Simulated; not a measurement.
# Zn3Cd2O5: from a guess to a relaxed structure, part 2 of 4

Where does this trial cell of Zn3Cd2O5 go when cell and atoms are let free?

DFT PBE, scalar-relativistic, plane waves, PAW. The steps go on from the part before.

## 4. Coarse relaxation

The input, input.yaml:

```yaml
crystal:
  lattice:
    - [-1.6931518, 1.6931518, 11.97239117]
    - [1.6931518, -1.6931518, 11.97239117]
    - [1.6931518, 1.6931518, -11.97239117]
  atoms:
    - { symbol: Zn, position: [0.0, 0.0, 0.0] }
    - { symbol: Zn, position: [0.6, 0.6, 0.0] }
    - { symbol: Zn, position: [0.4, 0.4, 0.0] }
    - { symbol: Cd, position: [0.2, 0.2, 0.0] }
    - { symbol: Cd, position: [0.8, 0.8, 0.0] }
    - { symbol: O, position: [0.55, 0.05, 0.5] }
    - { symbol: O, position: [0.15, 0.65, 0.5] }
    - { symbol: O, position: [0.75, 0.25, 0.5] }
    - { symbol: O, position: [0.35, 0.85, 0.5] }
    - { symbol: O, position: [0.95, 0.45, 0.5] }
basis:
  ecutwfc: 420
kpoints:
  mp_grid: { grid: [8, 8, 8] }
hamiltonian:
  xc: pbe
scf:
  occupations: { method: gaussian, width: 0.1 }
  lower_state_search: "off"
output:
  forces: true
  stress: true
  eigenvalues: true
relax:
  adjacent_minimum: "off"
  f_tol: 0.04
  max_steps: 70
  cell: { stress_tol: 0.4 }
```

Command:

```console
$ dft run input.yaml --threads 4 --pin off --max-ram 8192MiB --backend cpu --events-out ev --progress --plain --runs-dir out
```

Log:

```text
Warning: RAYON_NUM_THREADS=4 ignored (pool sized by the plan → 4); use --threads N
basis.fft_grid_basis auto: the FFT boxes are laid along the combinations [[1, 0, 1], [0, 1, 1], [0, 0, 1]] of the cell's own vectors, 3.386, 3.386 and 12.209 Å long. The dense box has 24×24×90 points. Along the cell's own vectors, as sized, it would have 90×90×90, 14.06 times as many. Of the 8 symmetry operations that the crystal satisfies within crystal.symmetry.tolerance (time reversal apart; of a slab, those that keep its plane) the dense box along the cell's own vectors carries 8, and the one as laid loses 6 of those. basis.fft_grid_basis: typed keeps the cell's own vectors: state it where this run's energies or levels are differenced outside the engine with another run's, or held beside a run that keeps those vectors.
Engine: dft, aarch64-unknown-linux-gnu
Pseudopotentials: kind: paw
Pseudopotential: Zn, paw, valence charge 12, recommended cutoff 420 eV (normal), Zn.paw
Pseudopotential: Cd, paw, valence charge 20, recommended cutoff 420 eV (normal), Cd.paw
Pseudopotential: O, paw, valence charge 6, recommended cutoff 420 eV (normal), O.paw
Functional definition: PBE
  parameter kappa = 0.804
  parameter beta = 0.06672455060314922
  exchange = pbe_x(kappa = kappa, mu = beta*pi^2/3)
  correlation = pbe_c(beta = beta)
Crystal: 10 atoms, lattice volume = 137.288 Å³
Basis set: ecut = 420 eV, 2673 PW (Γ), FFT grids on a1+a3, a2+a3, a3, exchange–correlation on 48×48×180 points (8 copies of the dense FFT grid, shifted against one another)
Bands: 64, of which v1, the nominal top of the filled ones, is band 53 counted from 1 (52 counted from 0)
Symmetry: 8 space group operations
Space group: I-4m2 (ITA 119), of the structure as read, at distance tolerance 5.2e-5 Å
k-points: 59 of 512 (time reversal used)
Non-local potential: Zn, projectors of the file, l = 0: 2, l = 1: 2, l = 2: 3, l = 3: 1
Non-local potential: Cd, projectors of the file, l = 0: 3, l = 1: 2, l = 2: 2, l = 3: 1
Non-local potential: O, projectors of the file, l = 0: 2, l = 1: 2, l = 2: 1
PAW form: soft (Blöchl's): semilocal exchange-correlation on the pseudo side does not see the compensation charge
PAW one-centre angular grid: Zn, 590 points (default); XC on 64 Gauss nodes
PAW one-centre angular grid: Cd, 590 points (default); XC on 64 Gauss nodes
PAW one-centre angular grid: O, 110 points (default); XC on 64 Gauss nodes
Initial density: superposition of atomic densities (neutral atoms: chi_scale 0, normalization atom), corrected by the library's trained network
Initial wavefunctions: pseudopotential atomic-orbital guess
Functional: x = pbe(κ = 0.804, μ = 0.2195149727645171), c = pbe(β = 0.06672455060314922)
SCF iter   1: F=—  HF=-29302.005090 eV  |F-HF|=—  |Δ(HF+E_count)|=         —  Δρ=2.63e-3  dr2=9.06e-3  ethr=1.77e-3  ⟨swp⟩=5.7  Hψ=12943  notcnv=0  defer=25
preconditioner: auto → Resta (q_TF=auto, 2.613 Å⁻¹)  ε∞=6.7  [insulator: Δε(μ)=0.216 eV  Ē_g=12.588 eV  σ=0.100 eV  W_gap=0.86  n_scr=40 (ndim 8)  ℏωp=30.1 eV  f_vac=0.065  D(μ)=0.14/eV (n_scr^D=0)  ε∞_Penn≈6.7]
SCF iter   2: F=—  HF=-29302.006723 eV  |F-HF|=—  |Δ(HF+E_count)|=   1.63e-3  Δρ=9.53e-4  dr2=6.46e-4  ethr=8.54e-6  ⟨swp⟩=2.0  Hψ=7045  notcnv=0  defer=78
SCF iter   3: F=—  HF=-29302.006781 eV  |F-HF|=—  |Δ(HF+E_count)|=   5.82e-5  Δρ=3.92e-4  dr2=1.31e-4  ethr=6.09e-7  ⟨swp⟩=2.0  Hψ=6238  notcnv=0  defer=78
SCF iter   4: F=—  HF=-29302.006903 eV  |F-HF|=—  |Δ(HF+E_count)|=   1.22e-4  Δρ=1.03e-4  dr2=1.39e-5  ethr=1.24e-7  ⟨swp⟩=2.0  Hψ=6089  notcnv=0  defer=78
SCF iter   5: F=—  HF=-29302.006881 eV  |F-HF|=—  |Δ(HF+E_count)|=   2.26e-5  Δρ=5.27e-5  dr2=3.69e-6  ethr=1.31e-8  ⟨swp⟩=2.0  Hψ=5683  notcnv=0  defer=78
SCF iter   6: F=—  HF=-29302.006882 eV  |F-HF|=—  |Δ(HF+E_count)|=   8.00e-7  Δρ=2.12e-5  dr2=7.75e-7  ethr=3.48e-9  ⟨swp⟩=2.0  Hψ=5218  notcnv=0  defer=78
SCF iter   7: F=—  HF=-29302.006882 eV  |F-HF|=—  |Δ(HF+E_count)|=   4.88e-7  Δρ=1.01e-5  dr2=1.42e-7  ethr=7.31e-10  ⟨swp⟩=2.0  Hψ=5844  notcnv=0  defer=78
SCF iter   8: F=-29302.006882 eV  HF=-29302.006882 eV  |F-HF|=2.76e-9  |Δ(HF+E_count)|=   3.83e-8  Δρ=3.45e-6  dr2=1.56e-8  ethr=9.43e-11  ⟨swp⟩=9.4  Hψ=15232  notcnv=0
SCF 1 converged in 8 iterations: F = -29302.006882 eV  dr2 = 1.56e-8
relax step   1: F+E_penalty+E_count = -29302.00688212 eV  Δ(F+E_penalty+E_count) = +0.000e0 eV  max|allowed force component| = 2.598e0 eV/Å  Δτ_max = 0.0000 Å  P = +5.847 GPa  Ω = 137.288 Å³  (8 SCF iters, dr2 threshold 1.00e-7 eV, accepted)
Crystal: 10 atoms, lattice volume = 141.278 Å³
Basis set: ecut = 420 eV, 2777 PW (Γ), FFT grids on a1+a3, a2+a3, a3, exchange–correlation on 48×48×180 points (8 copies of the dense FFT grid, shifted against one another)
Initial density: handed on by an earlier stage of this run
Initial wavefunctions: those handed on with the density
iter 1 solved again at ethr=2.94e-4 eV; its pass at ethr=3.10e-3 eV (dr2=3.11e-1 eV) is discarded
SCF iter   1: F=—  HF=-29302.939837 eV  |F-HF|=—  |Δ(HF+E_count)|=         —  Δρ=2.06e-2  dr2=3.15e-1  ethr=2.94e-4  ⟨swp⟩=1.7  Hψ=16867  notcnv=0
preconditioner: auto → Resta (q_TF=auto, 2.601 Å⁻¹)  ε∞=6.7  [insulator: Δε(μ)=0.203 eV  Ē_g=12.415 eV  σ=0.100 eV  W_gap=0.79  n_scr=46 (ndim 8)  ℏωp=29.6 eV  f_vac=0.075  D(μ)=0.13/eV (n_scr^D=0)  ε∞_Penn≈6.7]
SCF iter   2: F=—  HF=-29302.869445 eV  |F-HF|=—  |Δ(HF+E_count)|=   7.04e-2  Δρ=9.43e-3  dr2=5.56e-2  ethr=2.94e-4  ⟨swp⟩=3.2  Hψ=7086  notcnv=0
SCF iter   3: F=—  HF=-29302.861490 eV  |F-HF|=—  |Δ(HF+E_count)|=   7.96e-3  Δρ=3.97e-3  dr2=1.33e-2  ethr=5.25e-5  ⟨swp⟩=2.0  Hψ=6890  notcnv=0  defer=53
SCF iter   4: F=—  HF=-29302.860972 eV  |F-HF|=—  |Δ(HF+E_count)|=   5.18e-4  Δρ=9.89e-4  dr2=1.37e-3  ethr=1.25e-5  ⟨swp⟩=2.0  Hψ=6341  notcnv=0  defer=53
SCF iter   5: F=—  HF=-29302.861482 eV  |F-HF|=—  |Δ(HF+E_count)|=   5.10e-4  Δρ=6.46e-4  dr2=5.07e-4  ethr=1.29e-6  ⟨swp⟩=2.0  Hψ=6214  notcnv=0  defer=54
SCF iter   6: F=—  HF=-29302.861359 eV  |F-HF|=—  |Δ(HF+E_count)|=   1.23e-4  Δρ=1.68e-4  dr2=4.20e-5  ethr=4.78e-7  ⟨swp⟩=2.0  Hψ=5778  notcnv=0  defer=54
SCF iter   7: F=—  HF=-29302.861386 eV  |F-HF|=—  |Δ(HF+E_count)|=   2.75e-5  Δρ=1.21e-4  dr2=1.70e-5  ethr=3.97e-8  ⟨swp⟩=2.0  Hψ=6042  notcnv=0  defer=54
SCF iter   8: F=-29302.861384 eV  HF=-29302.861384 eV  |F-HF|=5.46e-7  |Δ(HF+E_count)|=   2.21e-6  Δρ=2.38e-5  dr2=7.21e-7  ethr=9.43e-10  ⟨swp⟩=8.2  Hψ=19975  notcnv=0
SCF 2 converged in 8 iterations: F = -29302.861384 eV  dr2 = 7.21e-7
relax step   2: F+E_penalty+E_count = -29302.86138434 eV  Δ(F+E_penalty+E_count) = -8.545e-1 eV  max|allowed force component| = 1.124e0 eV/Å  Δτ_max = 0.1972 Å  P = -0.262 GPa  Ω = 141.278 Å³  energy of the carried Pulay correction = -1.340e-2 eV  (8 SCF iters, dr2 threshold 1.00e-6 eV, accepted)
Crystal: 10 atoms, lattice volume = 138.543 Å³
Basis set: ecut = 420 eV, 2709 PW (Γ), FFT grids on a1+a3, a2+a3, a3, exchange–correlation on 48×48×180 points (8 copies of the dense FFT grid, shifted against one another)
iter 1 solved again at ethr=2.53e-4 eV; its pass at ethr=3.10e-3 eV (dr2=2.68e-1 eV) is discarded
SCF iter   1: F=—  HF=-29303.204974 eV  |F-HF|=—  |Δ(HF+E_count)|=         —  Δρ=2.09e-2  dr2=2.70e-1  ethr=2.53e-4  ⟨swp⟩=1.8  Hψ=16810  notcnv=0
preconditioner: auto → Resta (q_TF=auto, 2.609 Å⁻¹)  ε∞=6.7  [insulator: Δε(μ)=0.186 eV  Ē_g=12.533 eV  σ=0.100 eV  W_gap=0.67  n_scr=42 (ndim 8)  ℏωp=29.9 eV  f_vac=0.061  D(μ)=0.12/eV (n_scr^D=0)  ε∞_Penn≈6.7]
SCF iter   2: F=—  HF=-29303.140149 eV  |F-HF|=—  |Δ(HF+E_count)|=   6.48e-2  Δρ=9.89e-3  dr2=6.07e-2  ethr=2.53e-4  ⟨swp⟩=2.7  Hψ=6469  notcnv=0
SCF iter   3: F=—  HF=-29303.132755 eV  |F-HF|=—  |Δ(HF+E_count)|=   7.39e-3  Δρ=3.96e-3  dr2=1.35e-2  ethr=5.72e-5  ⟨swp⟩=2.0  Hψ=6746  notcnv=0  defer=8
SCF iter   4: F=—  HF=-29303.131099 eV  |F-HF|=—  |Δ(HF+E_count)|=   1.66e-3  Δρ=1.04e-3  dr2=2.31e-3  ethr=1.27e-5  ⟨swp⟩=2.0  Hψ=6359  notcnv=0  defer=8
SCF iter   5: F=—  HF=-29303.131484 eV  |F-HF|=—  |Δ(HF+E_count)|=   3.86e-4  Δρ=7.30e-4  dr2=6.90e-4  ethr=2.18e-6  ⟨swp⟩=2.0  Hψ=5448  notcnv=0  defer=8
SCF iter   6: F=—  HF=-29303.131126 eV  |F-HF|=—  |Δ(HF+E_count)|=   3.58e-4  Δρ=1.87e-4  dr2=4.52e-5  ethr=6.51e-7  ⟨swp⟩=2.0  Hψ=5247  notcnv=0  defer=8
SCF iter   7: F=—  HF=-29303.131156 eV  |F-HF|=—  |Δ(HF+E_count)|=   2.97e-5  Δρ=5.47e-5  dr2=3.75e-6  ethr=4.27e-8  ⟨swp⟩=2.0  Hψ=5735  notcnv=0  defer=8
SCF iter   8: F=-29303.131158 eV  HF=-29303.131159 eV  |F-HF|=4.05e-7  |Δ(HF+E_count)|=   2.58e-6  Δρ=2.69e-5  dr2=8.86e-7  ethr=9.43e-10  ⟨swp⟩=8.9  Hψ=17655  notcnv=0
SCF 3 converged in 8 iterations: F = -29303.131158 eV  dr2 = 8.86e-7
relax step   3: F+E_penalty+E_count = -29303.13115824 eV  Δ(F+E_penalty+E_count) = -2.698e-1 eV  max|allowed force component| = 4.647e-2 eV/Å  Δτ_max = 0.1949 Å  P = +0.909 GPa  Ω = 138.543 Å³  energy of the carried Pulay correction = -4.257e-3 eV  (8 SCF iters, dr2 threshold 1.00e-6 eV, accepted)
Crystal: 10 atoms, lattice volume = 139.580 Å³
Basis set: ecut = 420 eV, 2733 PW (Γ), FFT grids on a1+a3, a2+a3, a3, exchange–correlation on 48×48×180 points (8 copies of the dense FFT grid, shifted against one another)
iter 1 solved again at ethr=1.07e-6 eV; its pass at ethr=3.10e-3 eV (dr2=1.13e-3 eV) is discarded
SCF iter   1: F=—  HF=-29303.132140 eV  |F-HF|=—  |Δ(HF+E_count)|=         —  Δρ=9.29e-4  dr2=9.97e-4  ethr=1.07e-6  ⟨swp⟩=2.0  Hψ=15369  notcnv=0
preconditioner: auto → Resta (q_TF=auto, 2.606 Å⁻¹)  ε∞=6.7  [insulator: Δε(μ)=0.181 eV  Ē_g=12.451 eV  σ=0.100 eV  W_gap=0.60  n_scr=42 (ndim 8)  ℏωp=29.8 eV  f_vac=0.065  D(μ)=0.12/eV (n_scr^D=0)  ε∞_Penn≈6.7]
SCF iter   2: F=—  HF=-29303.131756 eV  |F-HF|=—  |Δ(HF+E_count)|=   3.84e-4  Δρ=4.43e-4  dr2=2.95e-4  ethr=9.41e-7  ⟨swp⟩=2.4  Hψ=6110  notcnv=0
SCF iter   3: F=—  HF=-29303.131719 eV  |F-HF|=—  |Δ(HF+E_count)|=   3.69e-5  Δρ=1.96e-4  dr2=6.17e-5  ethr=2.78e-7  ⟨swp⟩=2.4  Hψ=6151  notcnv=0
SCF iter   4: F=—  HF=-29303.131713 eV  |F-HF|=—  |Δ(HF+E_count)|=   5.78e-6  Δρ=7.75e-5  dr2=1.16e-5  ethr=5.82e-8  ⟨swp⟩=2.0  Hψ=5645  notcnv=0
SCF iter   5: F=—  HF=-29303.131715 eV  |F-HF|=—  |Δ(HF+E_count)|=   1.08e-6  Δρ=4.74e-5  dr2=2.63e-6  ethr=1.09e-8  ⟨swp⟩=2.0  Hψ=5644  notcnv=0
SCF iter   6: F=-29303.131715 eV  HF=-29303.131715 eV  |F-HF|=1.89e-7  |Δ(HF+E_count)|=   1.63e-7  Δρ=1.42e-5  dr2=2.54e-7  ethr=9.43e-10  ⟨swp⟩=6.1  Hψ=15586  notcnv=0
SCF 4 converged in 6 iterations: F = -29303.131715 eV  dr2 = 2.54e-7
relax step   4: F+E_penalty+E_count = -29303.13171488 eV  Δ(F+E_penalty+E_count) = -5.566e-4 eV  max|allowed force component| = 2.373e-2 eV/Å  Δτ_max = 0.0058 Å  P = +0.039 GPa  Ω = 139.580 Å³  energy of the carried Pulay correction = -7.744e-3 eV  (6 SCF iters, dr2 threshold 1.00e-6 eV, accepted)
Initial wavefunctions: pseudopotential atomic-orbital guess (no wavefunctions were taken with the density)
iter 1 solved again at ethr=6.85e-8 eV; its pass at ethr=3.10e-3 eV (dr2=7.26e-5 eV) is discarded
SCF iter   1: F=—  HF=-29303.139946 eV  |F-HF|=—  |Δ(HF+E_count)|=         —  Δρ=3.19e-4  dr2=9.40e-6  ethr=6.85e-8  ⟨swp⟩=3.1  Hψ=23866  notcnv=0
preconditioner: auto → Resta (q_TF=auto, 2.606 Å⁻¹)  ε∞=6.7  [insulator: Δε(μ)=0.181 eV  Ē_g=12.454 eV  σ=0.100 eV  W_gap=0.61  n_scr=42 (ndim 8)  ℏωp=29.8 eV  f_vac=0.064  D(μ)=0.12/eV (n_scr^D=0)  ε∞_Penn≈6.7]
SCF iter   2: F=—  HF=-29303.141002 eV  |F-HF|=—  |Δ(HF+E_count)|=   1.06e-3  Δρ=1.65e-4  dr2=4.12e-6  ethr=8.86e-9  ⟨swp⟩=2.0  Hψ=6432  notcnv=0
SCF iter   3: F=—  HF=-29303.141360 eV  |F-HF|=—  |Δ(HF+E_count)|=   3.58e-4  Δρ=6.46e-5  dr2=4.06e-7  ethr=3.89e-9  ⟨swp⟩=2.1  Hψ=5408  notcnv=0
SCF iter   4: F=—  HF=-29303.141423 eV  |F-HF|=—  |Δ(HF+E_count)|=   6.36e-5  Δρ=7.73e-6  dr2=5.40e-8  ethr=3.83e-10  ⟨swp⟩=2.0  Hψ=6432  notcnv=0
SCF iter   5: F=—  HF=-29303.141423 eV  |F-HF|=—  |Δ(HF+E_count)|=   1.94e-8  Δρ=2.62e-6  dr2=7.17e-9  ethr=5.10e-11  ⟨swp⟩=2.0  Hψ=5547  notcnv=0
SCF iter   6: F=-29303.141423 eV  HF=-29303.141423 eV  |F-HF|=1.71e-9  |Δ(HF+E_count)|=   5.14e-8  Δρ=1.18e-6  dr2=2.07e-9  ethr=6.04e-12  ⟨swp⟩=4.8  Hψ=12846  notcnv=0
SCF 5 converged in 6 iterations: F = -29303.141423 eV  dr2 = 2.07e-9
relax step   5: F+E_penalty+E_count = -29303.14142314 eV  Δ(F+E_penalty+E_count) = -9.708e-3 eV  max|allowed force component| = 2.392e-2 eV/Å  Δτ_max = 0.0000 Å  P = +0.166 GPa  Ω = 139.580 Å³  stress off target by 1.93e-1 GPa  SCF on the basis re-selected at this cell (its energy is not comparable with the rows above)  (6 SCF iters)
basis re-selected at this cell: Δ(F+E_penalty+E_count) = -9.708e-3 eV, ΔP = +0.127 GPa vs the last step (what re-selecting the basis moved, of the pressure what is left beyond the Pulay correction that the steps carried, after the strain that the cell walked since its last selection, with what the two solves' SCF thresholds leave and, on support functions, any second-order correction that the steps lacked; it is no measure of the basis error at this ecutwfc). This SCF's stress stands 1.93e-1 GPa from its target on what of the cell is left free (relax.cell.stress_tol is 4.00e-1 GPa) and its largest allowed force component is 2.39e-2 eV/Å (relax.f_tol is 4.00e-2 eV/Å): within both
SCF converged after 6 iterations
Free energy (F): -29303.141423 eV
Harris-Foulkes:  -29303.141423 eV  (|F-HF|=1.71e-9)
Internal energy: -29303.140841 eV  (E = F + TS)
E sigma→0 (E₀):  -29303.141132 eV
Entropy (-TS):   -0.000582 eV (-0.058 meV/atom)
Fermi energy:    7.806929 eV
--- Per-component energies (eV) ---
  E_band       = -825.455910
  E_kinetic    = 2271.290138
  E_local      = -13532.537143  (includes V_loc(G=0)·N_el)
  E_nonlocal   = 2168.777252
  E_hartree    = 5901.884944
  E_xc         = -1127.971425
  E_vxc        = -1062.277321  (∫ρ·V_xc dr)
  E_paw        = -14455.377109  (= ΣΔE_a)
  E_vpaw       = -2474.491576  (= ΣTr[D̂ρ^β])
  E_aug_tail   = 0.010879  (compensation charges beyond the density's cutoff)
  E_ewald      = -10529.218376
  E_smearing   = -0.000582  (= −TS)
  E_closure    = -0.000000  (closes the sum)
  Σ components = -29303.141423   (vs F -29303.141423, Δ=0.00e0)
--- Forces (eV/Å), atoms counted from 1 ---
  atom   1  Zn    -0.00000000     0.00000000    -0.00000000
  atom   2  Zn    -0.00000000     0.00000000    -0.00114852
  atom   3  Zn    -0.00000000     0.00000000     0.00114852
  atom   4  Cd     0.00000000     0.00000000    -0.00405719
  atom   5  Cd    -0.00000000     0.00000000     0.00405719
  atom   6  O      0.00000000     0.00000000    -0.00752808
  atom   7  O      0.00000000     0.00000000    -0.02392417
  atom   8  O      0.00000000     0.00000000    -0.00000000
  atom   9  O      0.00000000     0.00000000     0.02392417
  atom  10  O      0.00000000     0.00000000     0.00752808
  max |Σ_I F_I| component: 5.20e-18 eV/Å
--- Stress (GPa, compression-positive) ---
        0.192608       0.000000      -0.000000
        0.000000       0.192608       0.000000
        0.000000       0.000000       0.113004
  P = ⅓ Tr σ = 0.1661 GPa (1.661 kbar)
--- Band table (eV; the first three rows and the last of 59) ---
  k-point 0: bands = ["-92.6910", "-92.6909", "-53.8107", "-53.8107", "-53.8040", "-53.8040", "-53.7341", "-53.7318", "-9.7845", "-9.4869", "-9.2808", "-9.0586", "-9.0451", "0.3466", "0.7026", "0.7394", "0.7394", "0.8075", "1.0806", "1.0806", "1.1571", "1.4314", "1.4714", "1.9922", "2.1841", "2.2961", "2.2961", "2.5510", "2.5510", "2.5927", "2.7459", "2.8326", "2.8326", "3.3616", "3.3668", "3.3700", "3.4428", "3.5025", "4.5530", "4.9759", "5.7474", "5.7474", "6.0154", "6.0393", "6.1260", "6.1260", "7.0358", "7.0358", "7.1075", "7.1075", "7.5709", "7.6851", "7.6851", "7.7855", "10.1699", "10.2670", "12.5665", "12.6455", "15.1278", "16.1929", "18.0127", "18.0296", "19.2622", "19.4134"]
  k-point 1: bands = ["-92.6909", "-92.6908", "-53.8117", "-53.8115", "-53.8050", "-53.8049", "-53.7337", "-53.7318", "-9.6853", "-9.4208", "-9.2319", "-9.0456", "-9.0407", "0.4701", "0.6929", "0.7428", "0.8344", "0.8687", "1.0430", "1.1494", "1.2807", "1.3842", "1.4006", "2.1099", "2.2627", "2.2659", "2.3586", "2.4903", "2.5445", "2.6713", "2.8257", "2.8398", "2.9179", "3.3324", "3.3921", "3.3999", "3.4497", "3.4717", "4.3871", "4.6820", "5.4023", "5.4508", "5.6405", "5.6909", "6.0938", "6.1336", "6.5935", "6.7187", "6.8330", "7.0934", "7.2891", "7.4344", "7.5507", "9.1150", "10.7107", "10.8789", "13.2173", "13.2445", "15.2778", "16.1930", "17.5580", "17.5694", "17.8964", "18.1701"]
  k-point 2: bands = ["-92.6907", "-92.6907", "-53.8142", "-53.8136", "-53.8074", "-53.8071", "-53.7329", "-53.7318", "-9.4431", "-9.2654", "-9.1228", "-9.0459", "-8.9932", "0.6805", "0.6933", "0.8632", "0.9352", "0.9968", "1.1087", "1.1282", "1.3703", "1.3755", "1.5080", "2.0908", "2.3885", "2.4357", "2.5108", "2.5582", "2.6482", "2.7362", "2.9735", "3.1047", "3.1267", "3.2227", "3.3105", "3.3299", "3.4733", "3.6139", "4.0699", "4.2086", "4.7624", "4.8191", "5.2725", "5.3351", "5.7085", "5.9626", "6.1073", "6.2253", "6.3057", "6.7264", "6.8073", "7.1247", "7.1464", "10.6468", "12.0101", "12.3084", "14.3337", "14.4426", "15.2938", "15.7180", "16.7338", "16.7581", "16.8308", "17.2332"]
  k-point 58: bands = ["-92.6910", "-92.6909", "-53.8107", "-53.8107", "-53.8040", "-53.8040", "-53.7341", "-53.7318", "-9.7806", "-9.5100", "-9.1947", "-9.1717", "-8.9990", "0.3479", "0.6972", "0.7394", "0.7394", "0.8101", "1.0807", "1.0807", "1.1574", "1.4314", "1.4714", "1.9912", "2.1857", "2.3007", "2.3007", "2.5385", "2.5385", "2.5836", "2.7647", "2.8422", "2.8422", "3.3615", "3.3700", "3.3764", "3.4428", "3.5025", "4.4106", "5.3869", "5.4196", "5.6680", "5.6680", "6.4000", "6.4000", "6.6048", "6.6048", "6.7380", "6.7579", "7.4524", "7.4524", "7.5753", "7.5753", "8.6983", "9.0316", "11.4695", "11.6740", "12.9459", "15.1821", "16.6027", "16.8896", "19.0058", "19.3010", "19.6755"]
--- Relaxed structure (4 steps of the walk, 4 accepted, 1 SCFs on fresh bases) ---
  F+E_penalty+E_count = -29303.14142314 eV   max|allowed force component| = 2.392e-2 eV/Å   (the final SCF, on the basis selected at the relaxed cell)
  cell:  # Å, volume = 139.5795 Å³
    - [-1.6906227079930891, 1.6906227079930891, 12.208668959347335]
    - [1.6906227079930891, -1.6906227079930891, 12.208668959347335]
    - [1.6906227079930891, 1.6906227079930891, -12.208668959347335]
  atoms:
    - { symbol: Zn, position: [2.028511123536472e-19, 2.0285111235365568e-19, 1.5431664727272206e-33] }
    - { symbol: Zn, position: [0.5893845079649257, 0.5893845079649257, -7.219710020064085e-19] }
    - { symbol: Zn, position: [0.4106154920350743, 0.4106154920350743, -4.037882639677074e-18] }
    - { symbol: Cd, position: [0.19214952748151432, 0.19214952748151432, 6.261423311318807e-19] }
    - { symbol: Cd, position: [0.8078504725184859, 0.8078504725184859, -5.385995972815329e-18] }
    - { symbol: O, position: [0.5446672062068808, 0.044667206206880625, 0.5000000000000001] }
    - { symbol: O, position: [0.13386805417991485, 0.6338680541799148, 0.5] }
    - { symbol: O, position: [0.7500000000000001, 0.24999999999999997, 0.5000000000000001] }
    - { symbol: O, position: [0.3661319458200852, 0.8661319458200851, 0.5] }
    - { symbol: O, position: [0.9553327937931191, 0.45533279379311925, 0.5] }
```

Wall time 68 s (4 threads of Arm Neoverse V2, shared host); peak memory 0.75 GiB.

The steps of the relaxation:

| step | energy from step 1 (eV/cell) | largest force component (eV/Å) | pressure (GPa) | volume (Å³) |
| --- | --- | --- | --- | --- |
| 1 | 0.0000 | 2.5979 | 5.85 | 137.29 |
| 2 | -0.8545 | 1.1235 | -0.26 | 141.28 |
| 3 | -1.1243 | 0.0465 | 0.91 | 138.54 |
| 4 | -1.1248 | 0.0237 | 0.04 | 139.58 |
| 5 | -1.1345 | 0.0239 | 0.17 | 139.58 |

Step 1 is the start. Step 5 repeats the geometry before it on a plane-wave basis chosen anew for that cell, so its energy need not be comparable with the rows above.

Lengths and angles in the start's conventional setting:

|  | before | after | change |
| --- | --- | --- | --- |
| a (Å) | 3.386 | 3.381 | -0.1 % |
| b (Å) | 3.386 | 3.381 | -0.1 % |
| c (Å) | 23.945 | 24.417 | +2.0 % |
| volume (Å³/atom) | 13.73 | 13.96 | +1.7 % |
| shortest distance (Å) | 2.074 | 2.009 | -3.1 % |
| space group (0.01 Å) | I-4m2 | I-4m2 | same |

Forces and stress were held to the start's 8 operations: a distortion of lower symmetry was not tested.

(Continued in part 3 of 4.)
